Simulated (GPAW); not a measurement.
# InPt (R-3m) in GPAW: settings compared

Aim: see how the results for InPt move with the level of theory and the settings. Levels: BLYP, r2SCAN, PBEsol, AM05, revPBE. Tasks: single point.

Everything below comes from runs of GPAW 26.7.0. Logs are shortened: lines on timing, memory, paths and dates and some standing lists are left out, and cuts for length are marked. The log counts tension as positive stress, the text compression.

## 1. The crystal as given

The structure is trigonal, space group R-3m (No. 166). Conventional cell: a = 3.165 Å, b = 3.165 Å, c = 12.986 Å, α = 90.00°, β = 90.00°, γ = 120.00°. Pt (site symmetry -3m) has 6 In at 2.83 Å and 6 Pt at 3.16 Å as nearest neighbours. Around In (site symmetry -3m) lie 6 Pt at 2.83 Å and 6 In at 3.16 Å.

The cell comes from a database or a generator and needn't be the stable form of this composition.

## 2. Single point, BLYP

run.py

```python
from ase.dft.bandgap import bandgap
from ase.io import read, write
from ase.units import GPa
from gpaw import GPAW, PW, setup_paths

setup_paths.insert(0, '.')

atoms = read('InPt.xyz')

calc = GPAW(mode=PW(600),
            xc='BLYP',
            kpts={'size': (7, 7, 7), 'gamma': True},
            occupations={'name': 'fermi-dirac', 'width': 0.05},
            nbands=26,
            convergence={'density': 1e-05, 'energy': 1e-05},
            eigensolver='davidson',
            maxiter=150,
            txt='gpaw.txt')
atoms.calc = calc
energy = atoms.get_potential_energy()
forces = atoms.get_forces()
stress = atoms.get_stress()
calc.write('gs.gpw')
write('result.traj', atoms)
print(f'Energy: {energy:.6f} eV')
print('Forces (eV/A):')
print(forces.round(4))
print('Stress (GPa):', (stress / GPa).round(3))
print('Fermi level:', round(calc.get_fermi_level(), 4), 'eV')
print(f'Gap: {bandgap(calc)[0]:.4f} eV, direct: {bandgap(calc, direct=True)[0]:.4f} eV')
```

InPt.xyz

```xyz
2
Lattice="1.5824430615 0.9136239275 4.3286344515 -1.5824430615 0.9136239275 4.3286344515 0.0000000000 -1.8272478551 4.3286344515" Properties=species:S:1:pos:R:3 pbc="T T T"
Pt     0.0000000000      0.0000000000      0.0000000000
In     0.0000000000     -0.0000000001      6.4929516772
```

Potentials or basis: PAW data sets generated in the run's folder for this functional, pw.

Command:

```sh
$ gpaw-setup -f BLYP In Pt
$ OMP_NUM_THREADS=1 python run.py
```

gpaw.txt:

```text
__  _  _
 | _ |_)|_||  |
 |__||  | ||/\| - 26.7.0

Input parameters:
  mode=PW(ecut=600.0),
  convergence={'density': 1e-05, 'energy': 1e-05},
  eigensolver=Davidson(niter=2),
  kpts=MonkhorstPack(size=(7, 7, 7), gamma=True),
  maxiter=150,
  nbands=26,
  occupations=Occupations(name='fermi-dirac', width=0.05),
  xc=XC(name='BLYP')

Diagonalizing LCAO Hamiltonian
Converting LCAO to pw mode

       In

       Pt

Atoms  # Å, Bohr magnetons
|   | symbol |        x |         y |        z |    initial magnetic moments |
|---|--------|----------|-----------|----------|-----------------------------|
| 0 |     Pt | 0.000000 |  0.000000 | 0.000000 | ( 0.0000,  0.0000,  0.0000) |
| 1 |     In | 0.000000 | -0.000000 | 6.492952 | ( 0.0000,  0.0000,  0.0000) |

Unit cell  # Å
| periodic |         x |         y |        z |  lengths |    angles |
|----------|-----------|-----------|----------|----------|-----------|
|      yes |  1.582443 |  0.913624 | 4.328634 | 4.698501 | 39.363752 |
|      yes | -1.582443 |  0.913624 | 4.328634 | 4.698501 | 39.363752 |
|      yes |  0.000000 | -1.827248 | 4.328634 | 4.698501 | 39.363752 |

Number of symmetries: 12
Symmetry operations  # r_c * U_cc + t_c -> r_c
|    | kind |            matrix            |
|----|------|------------------------------|
|  0 |  E   |  1, 0, 0,  0, 1, 0,  0, 0, 1 |
|  1 |  σ   |  1, 0, 0,  0, 0, 1,  0, 1, 0 |
|  2 |  σ   |  0, 1, 0,  1, 0, 0,  0, 0, 1 |
|  3 |  C3  |  0, 1, 0,  0, 0, 1,  1, 0, 0 |
|  4 |  C3  |  0, 0, 1,  1, 0, 0,  0, 1, 0 |
|  5 |  σ   |  0, 0, 1,  0, 1, 0,  1, 0, 0 |
|  6 |  C2  |  0, 0,-1,  0,-1, 0, -1, 0, 0 |
|  7 |  S6  |  0, 0,-1, -1, 0, 0,  0,-1, 0 |
|  8 |  S6  |  0,-1, 0,  0, 0,-1, -1, 0, 0 |
|  9 |  C2  |  0,-1, 0, -1, 0, 0,  0, 0,-1 |
| 10 |  C2  | -1, 0, 0,  0, 0,-1,  0,-1, 0 |
| 11 |  i   | -1, 0, 0,  0,-1, 0,  0, 0,-1 |

BZ-sampling:
  Number of BZ points: 343
  Number of IBZ points: 44

  Monkhorst-Pack size: [7, 7, 7]
  Monkhorst-Pack shift: [0, 0, 0]

K-points  # in reciprocal-cell coordinates
|     |                                coordinates |     weight |
|-----|--------------------------------------------|------------|
|   0 | (  0.00000000,   0.00000000,   0.00000000) | 0.00291545 |
|   1 | (  0.14285714,   0.00000000,  -0.14285714) | 0.01749271 |
|   2 | (  0.14285714,   0.00000000,   0.00000000) | 0.01749271 |
|   3 | (  0.14285714,   0.14285714,  -0.14285714) | 0.01749271 |
|   4 | (  0.14285714,   0.14285714,   0.00000000) | 0.01749271 |
|   5 | (  0.14285714,   0.14285714,   0.14285714) | 0.00583090 |
|   6 | (  0.28571429,  -0.14285714,  -0.14285714) | 0.01749271 |
|   7 | (  0.28571429,   0.00000000,  -0.28571429) | 0.01749271 |
|   8 | (  0.28571429,   0.00000000,  -0.14285714) | 0.03498542 |
|   9 | (  0.28571429,   0.00000000,   0.00000000) | 0.01749271 |
| ... |                                            |            |
|  43 | (  0.42857143,   0.42857143,   0.42857143) | 0.00583090 |

Plane wave coefficients: 1267
Cutoff: 600.0 eV

Spin-components: 1 (collinear spins)
Bands:           26
Projectors:      12
Spin-degeneracy: 2
Datatype:        complex128

Parallelization:
  kpt:    1
  domain: 1
  band:   1

Density:
  Valence electrons: 29.0
  Components: 1
  Grid points: [27 27 27]
  Charge: 0.0  # |e|

Potential:
  Grid points: [27 27 27]

species:
  Pt:
    name:    Platinum
    Z:       78.0
    valence: 16
    core:    62
    charge:  0.0  # [|e|]
    compensation charges:
      type: gauss
      rc: 0.41  # [Å]
      lmax: 2
    cutoffs:
      filter: 2.26  # [Å]
      core: 2.26  # [Å]
    projectors
    | kind |    occ | energy [eV] | rcut [Å] |
    |------|--------|-------------|----------|
    |   6s |  1.000 |      -5.627 |    1.307 |
    |   5p |  6.000 |     -55.961 |    1.371 |
    |   6p |  0.000 |      -0.887 |    1.371 |
    |   5d |  9.000 |      -6.042 |    1.307 |
    |    s |        |      21.584 |    1.307 |
    |    d |        |      21.169 |    1.307 |

    Using partial waves for Pt as LCAO basis

  In:
    name:    Indium
    Z:       49.0
    valence: 13
    core:    36
    charge:  0.0  # [|e|]
    compensation charges:
      type: gauss
      rc: 0.36  # [Å]
      lmax: 2
    cutoffs:
      filter: 2.09  # [Å]
      core: 2.48  # [Å]
    projectors
    | kind |    occ | energy [eV] | rcut [Å] |
    |------|--------|-------------|----------|
    |   5s |  2.000 |      -8.153 |    1.185 |
    |   5p |  1.000 |      -2.464 |    1.244 |
    |   4d | 10.000 |     -18.419 |    1.148 |
    |    s |        |      19.059 |    1.185 |
    |    p |        |      24.748 |    1.244 |
    |    d |        |       8.793 |    1.148 |

    Using partial waves for In as LCAO basis

Reference energy: -660394.593545  # eV

eigensolver:
  Davidson
  Converge bands: occupied
  niter=2

density mixing:
  MSR1-Mixer
  Pratt-step length: 0.05
  Maximum mixing coefficient: 0.75
  Old densities: 10
  SVD Regularization: 0.005
  Good broyden scale: 1.0
  Trust region scale: 1.0
  Backstep threshold: 4.0
  History deletion threshold: 6.0
  Fourier metric: weight=20.0, sigma=0.015

occupation numbers:
  Fermi-Dirac:
    width: 0.0500  # eV

poisson solver:
  ecut: 4800.0  # eV

xc functional:
  name: BLYP with 2 nearest neighbor stencil

convergence criteria:
[... 6 lines left out ...]
|iter     | |      energy | eigst |  dens |
|---------|-|-------------|-------|-------|
|iter:   1| |   -8.040019 | +0.05 |       |
|iter:   2| |   -8.010151 | -1.78 | -1.43 |
|iter:   3| |   -7.832646 | -1.99 | -1.46 |
|iter:   4| |   -7.818930 | -3.36 | -2.02 |
|iter:   5| |   -7.818961 | -3.71 | -2.29 |
|iter:   6| |   -7.818015 | -4.34 | -2.69 |
|iter:   7| |   -7.818034 | -5.30 | -3.44 |
|iter:   8| |   -7.818036c| -6.01 | -3.98 |
|iter:   9| |   -7.818036c| -6.64 | -4.51 |
|iter:  10| |   -7.818036c| -7.35 | -5.03c|
|iter:  11| |   -7.818036c| -8.13c| -5.75c|

Converged in 11 steps
Energy contributions relative to reference atoms: (reference = -660394.593545)

Energy contributions:
  Kinetic:          15.630249
  Coulomb:         -14.125393
  Zero:             -0.500491
  External:          0.000000
  Xc:               -8.818909
  Entropy:          -0.006982
  Spinorbit:         0.000000
  ----------------------------
  Free energy:      -7.821527
  Extrapolated:     -7.818036

dipole moment: (-0.000000, 0.000000, -43.888493)  # |e|*Ang

Fermi level: 10.349
Eigenvalues  # (at kpt = [0.000, 0.000, 0.000])
| band index |      eig [eV] | occ [0-2] |
|------------|---------------|-----------|
|          0 |       -42.181 |     2.000 |
|        ... |               |           |
|          7 |        -4.160 |     2.000 |
|          8 |        -0.013 |     2.000 |
|          9 |         5.853 |     2.000 |
|         10 |         7.554 |     2.000 |
|         11 |         7.554 |     2.000 |
|         12 |         8.341 |     2.000 |
[... 8 lines left out ...]
|         21 |        25.787 |     0.000 |
|         22 |        26.808 |     0.000 |
|        ... |               |           |
|         25 |        31.970 |     0.000 |

No gap
No difference between direct/indirect transitions

Forces  # eV/Ang
|       x |        y |        z |
|---------|----------|----------|
| 0.00000 | -0.00000 | -0.00000 |  # Pt   0
| 0.00000 | -0.00000 | -0.00000 |  # In   1

Stress tensor  # eV/Ang^3
|         x |         y |         z |
|-----------|-----------|-----------|
| -0.051470 |  0.000000 | -0.000000 |
| -0.000000 | -0.051470 | -0.000000 |
| -0.000000 | -0.000000 | -0.037701 |

# Writing to gs.gpw (mode='')
```

Wall time 21 s (1 thread of AMD EPYC 9R45 (Zen 5), shared host); peak memory 0.2 GiB.

Results:

```
Free energy            : -7.8215 eV
Pressure               : 7.5 GPa
Band gap on the k mesh : none (metal or under the smearing width)
```

Levels at points of the mesh, in eV from the Fermi level:
```tsv
k point	band 11	band 12	band 13	band 14	band 15	band 16	band 17	band 18	band 19	band 20
(0.00, 0.00, 0.00)	-2.79	-2.79	-2.01	-2.01	-1.13	2.99	10.22	10.22	11.79	13.12
```

Caveat: the program warned that so skewed a cell can give wrong results.

## 3. Single point, r2SCAN

run.py, as its differences from that of step 2:

```diff
@@ -3,5 +3,3 @@
 from ase.units import GPa
-from gpaw import GPAW, PW, setup_paths
-
-setup_paths.insert(0, '.')
+from gpaw import GPAW, PW
 
@@ -10,3 +8,3 @@
 calc = GPAW(mode=PW(600),
-            xc='BLYP',
+            xc='MGGA_X_R2SCAN+MGGA_C_R2SCAN',
             kpts={'size': (7, 7, 7), 'gamma': True},
@@ -15,3 +13,2 @@
             convergence={'density': 1e-05, 'energy': 1e-05},
-            eigensolver='davidson',
             maxiter=150,
```

InPt.xyz is that of step 2.

Potentials or basis: GPAW PAW data sets (gpaw-data 1.2.1), pw.

Command:

```sh
$ OMP_NUM_THREADS=1 python run.py
```

Wall time 87 s (1 thread of AMD EPYC 9R45 (Zen 5), shared host); peak memory 0.39 GiB.

It converged, with:

```yaml
Free_energy: -39.6897 eV
Pressure: -4.0 GPa
Band_gap_on_the_k_mesh: none (metal or under the smearing width)
```

Stress tensor (GPa, compression positive):
```
-3.25  0.00  0.00
 0.00 -3.25  0.00
 0.00  0.00 -5.63
```

Levels at points of the mesh, in eV from the Fermi level:
```tsv
k point	band 12	band 13	band 14	band 15	band 16	band 17	band 18	band 19
(0.00, 0.00, 0.00)	-2.93	-2.14	-2.14	-1.27	3.26	11.02	11.02	12.12
```

Caveat: the PAW data sets were made with another functional, which shifts forces and pressure a little; the program warned that so skewed a cell can give wrong results. The run has no spin-orbit coupling, so splittings on Pt are missing.

[end of part 1 of 2]
